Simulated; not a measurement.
# Al2O3: the cost of one run

Program: an electronic-structure code. Level of theory: DFT LDA, scalar-relativistic, plane waves, PAW. These are calculated values, not measurements.

69 further runs of the same task are left out: 69 set aside as unsound or not needed.

**1. The structure to begin with**

Symmetry: R-3c, No. 167, trigonal system. The conventional cell has a = 4.757 Å, b = 4.757 Å, c = 12.988 Å, α = 90.00°, β = 90.00°, γ = 120.00°. Al (site symmetry 3) is surrounded by 6 O at 1.85 to 1.97 Å. O (site symmetry 2) is surrounded by 4 Al at 1.85 to 1.97 Å.

Coordinates:

```
CELL_PARAMETERS angstrom
2.37850 1.37323 4.32923
-2.37850 1.37323 4.32923
0.00000 -2.74646 4.32923
ATOMIC_POSITIONS crystal
Al 0.85218 0.85218 0.85218
Al 0.64782 0.64782 0.64782
Al 0.14782 0.14782 0.14782
Al 0.35218 0.35218 0.35218
O 0.05625 0.44375 0.75000
O 0.75000 0.05625 0.44375
O 0.44375 0.75000 0.05625
O 0.94375 0.55625 0.25000
O 0.25000 0.94375 0.55625
O 0.55625 0.25000 0.94375
```

Source of the structure: the Crystallography Open Database.

**6. Plan of the scan**

The energy is mapped over two normal modes frozen in (zone-centre modes of the cell shown).

The axes are (1) amplitude of mode 5 (373 cm⁻¹), largest displacement: 11 values from −0.151 Å; (2) amplitude of mode 10 (419 cm⁻¹), largest displacement: 11 values from −0.064 Å.

Nothing else is relaxed (the cell and all other modes fixed). Energies count from the relaxed high-symmetry cell. Points are written as (first, second).

Displacement patterns for an amplitude of 1 (Å):

| atom | x1 | y1 | z1 | x2 | y2 | z2 |
| --- | --- | --- | --- | --- | --- | --- |
| Al1 | -0.020 | -0.077 | 0.000 | 0.000 | 0.000 | 1.000 |
| Al2 | -0.021 | 0.077 | 0.000 | 0.000 | 0.000 | -1.000 |
| Al3 | 0.020 | 0.077 | 0.000 | 0.000 | 0.000 | -1.000 |
| Al4 | 0.021 | -0.077 | 0.000 | 0.000 | 0.000 | 1.000 |
| O5 | 0.031 | 0.002 | 0.002 | -0.216 | 0.000 | 0.000 |
| O6 | 0.582 | 0.318 | -0.748 | 0.108 | -0.187 | 0.000 |
| O7 | 0.581 | -0.317 | 0.746 | 0.108 | 0.187 | 0.000 |
| O8 | -0.031 | -0.002 | -0.002 | 0.216 | 0.000 | 0.000 |
| O9 | -0.582 | -0.318 | 0.748 | -0.108 | 0.187 | 0.000 |
| O10 | -0.581 | 0.317 | -0.746 | -0.108 | -0.187 | 0.000 |

(The set-up runs are not shown.)

**7. The run at (−0.030 Å, 0.064 Å)**

Contents of input.yaml:

```yaml
crystal:
  lattice:
    - [2.3644468718, 1.3651140379, 4.2965541833]
    - [-2.3644468718, 1.3651140379, 4.2965541833]
    - [0.0, -2.7302280758, 4.2965541833]
  atoms:
    - { symbol: Al, position: [0.8573627555, 0.857102328, 0.8563777216] }
    - { symbol: Al, position: [0.6429002492, 0.6426353541, 0.6436215916] }
    - { symbol: Al, position: [0.1426372445, 0.142897672, 0.1436222784] }
    - { symbol: Al, position: [0.3570997508, 0.3573646459, 0.3563784084] }
    - { symbol: O, position: [0.0527035367, 0.4472745335, 0.7500081995] }
    - { symbol: O, position: [0.7468600664, 0.0572094356, 0.4511884223] }
    - { symbol: O, position: [0.4428007543, 0.7531317341, 0.0488233176] }
    - { symbol: O, position: [0.9472964633, 0.5527254665, 0.2499918005] }
    - { symbol: O, position: [0.2531399336, 0.9427905644, 0.5488115777] }
    - { symbol: O, position: [0.5571992457, 0.2468682659, 0.9511766824] }
basis:
  ecutwfc: 520.0
kpoints:
  mp_grid: { grid: [6, 6, 6] }
hamiltonian:
  xc: lda
  pseudopotentials: { kind: paw, paw: { folder: soft_1 } }
scf:
  occupations: { method: gaussian, width: 0.05 }
output:
  forces: true
  stress: true
  eigenvalues: true
```

Launch:

```
dft run input.yaml --threads 4 --pin off --max-ram 8192MiB --backend cpu --events-out ev --progress --plain --runs-dir out
```

Q: Estimate wall time and peak memory on 4 threads of Arm Neoverse V1, shared host.

About 7.2 s, with a peak of 0.59 GiB.
